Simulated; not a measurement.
# Ionising nickel step by step, Ni to Ni⁷⁺

How much does each further electron of nickel cost? Each ion is computed in its NIST ground configuration. Each value is a difference of total energies (Δ-SCF).

The numbers are computed with a radial shooting solver on a logarithmic mesh, Libxc functionals (scalar-relativistic Kohn-Sham, r2SCAN, spin-unpolarised, spherical densities, finite nucleus), except any that are marked as measured or tabulated.

### 1 Starting point

```
element             : nickel (Z = 28)
charges             : 0 to 7
first configuration : [Ar] 3d8 4s2
last configuration  : [Ar] 3d3
```

Outer shells as boxes (Hund's rule):

Ni
```
[Ar] core
3d [↑↓][↑↓][↑↓][↑ ][↑ ]
4s [↑↓]
```

Ni⁷⁺
```
[Ar] core
3d [↑ ][↑ ][↑ ][  ][  ]
```

### 2 Ni, [Ar] 3d8 4s2

Input:

```text
Z 28
configuration [Ar] 3d8 4s2
relativity scalar-relativistic
functional r2scan,r2scan
spin unpolarised
nucleus finite rms 3.7757 fm
c 137.035999084
```

### 3 Ni⁺, [Ar] 3d9

Changes since step 2:

```diff
@@ -1,3 +1,3 @@
 Z 28
-configuration [Ar] 3d8 4s2
+configuration [Ar] 3d9
 relativity scalar-relativistic
```

### 4 Ni²⁺, [Ar] 3d8

Changes since step 3:

```diff
@@ -1,3 +1,3 @@
 Z 28
-configuration [Ar] 3d9
+configuration [Ar] 3d8
 relativity scalar-relativistic
```

### 5 Ni³⁺, [Ar] 3d7

Changes since step 4:

```diff
@@ -1,3 +1,3 @@
 Z 28
-configuration [Ar] 3d8
+configuration [Ar] 3d7
 relativity scalar-relativistic
```

### 6 Ni⁴⁺, [Ar] 3d6

Changes since step 5:

```diff
@@ -1,3 +1,3 @@
 Z 28
-configuration [Ar] 3d7
+configuration [Ar] 3d6
 relativity scalar-relativistic
```

### 7 Ni⁵⁺, [Ar] 3d5

Changes since step 6:

```diff
@@ -1,3 +1,3 @@
 Z 28
-configuration [Ar] 3d6
+configuration [Ar] 3d5 4s0 4p0
 relativity scalar-relativistic
```

### 8 Ni⁶⁺, [Ar] 3d4

Changes since step 7:

```diff
@@ -1,3 +1,3 @@
 Z 28
-configuration [Ar] 3d5 4s0 4p0
+configuration [Ar] 3d4
 relativity scalar-relativistic
```

### 9 Ni⁷⁺, [Ar] 3d3

Changes since step 8:

```diff
@@ -1,3 +1,3 @@
 Z 28
-configuration [Ar] 3d4
+configuration [Ar] 3d3
 relativity scalar-relativistic
```

Before running it: what results should come out? Wanted: for each run, species; configuration; Δ-SCF; −ε(HOMO); NIST; error.

The runs gave:

| species | configuration | Δ-SCF (eV) | −ε(HOMO) (eV) | NIST (eV) | error (%) |
| --- | --- | --- | --- | --- | --- |
| Ni | [Ar] 3d8 4s2 | 5.976 | 5.873 | 7.640 (exp.) | -21.8 |
| Ni⁺ | [Ar] 3d9 | 20.343 | 12.893 | 18.169 (exp.) | +12.0 |
| Ni²⁺ | [Ar] 3d8 | 37.538 | 28.405 | 35.19 (exp.) | +6.7 |
| Ni³⁺ | [Ar] 3d7 | 57.653 | 47.158 | 54.9 (semi-emp.) | +5.0 |
| Ni⁴⁺ | [Ar] 3d6 | 80.232 | 68.565 | 76.1 (semi-emp.) | +5.5 |
| Ni⁵⁺ | [Ar] 3d5 | 104.99 | 92.274 | 108 (semi-emp.) | -2.8 |
| Ni⁶⁺ | [Ar] 3d4 | 131.74 | 118.06 | 132 (theory) | -0.2 |

**Reading.** Reference values: NIST Atomic Spectra Database (exp. measured, semi-emp. semi-empirical, theory a theoretical value adopted there). The steepest step, after dividing by the final charge, comes at Ni⁺ in [Ar] 3d9, where the value goes from 5.976 to 20.343 eV. There the highest level belongs to another shell. The Δ-SCF values miss the measured or semi-empirical entries by +0.8 % in the signed mean; the largest miss is -21.8 % (Ni). Minus the highest eigenvalue gives 63 to 98 % of the Δ-SCF value along the ladder. Spin polarisation and multiplet splitting are left out, so open shells lie too high by an amount that depends on their filling.

**Sources of the measured values.**

NIST Atomic Spectra Database reports: ionisation energy of Ni 7.63988 eV; ionisation energy of Ni⁺ 18.1688 eV; ionisation energy of Ni²⁺ 35.187 ± 0.019 eV.

Timing: 8 timed runs behind this took 0.07 to 3.5 s of wall time each (median 0.08 s), on one thread (processor not recorded).
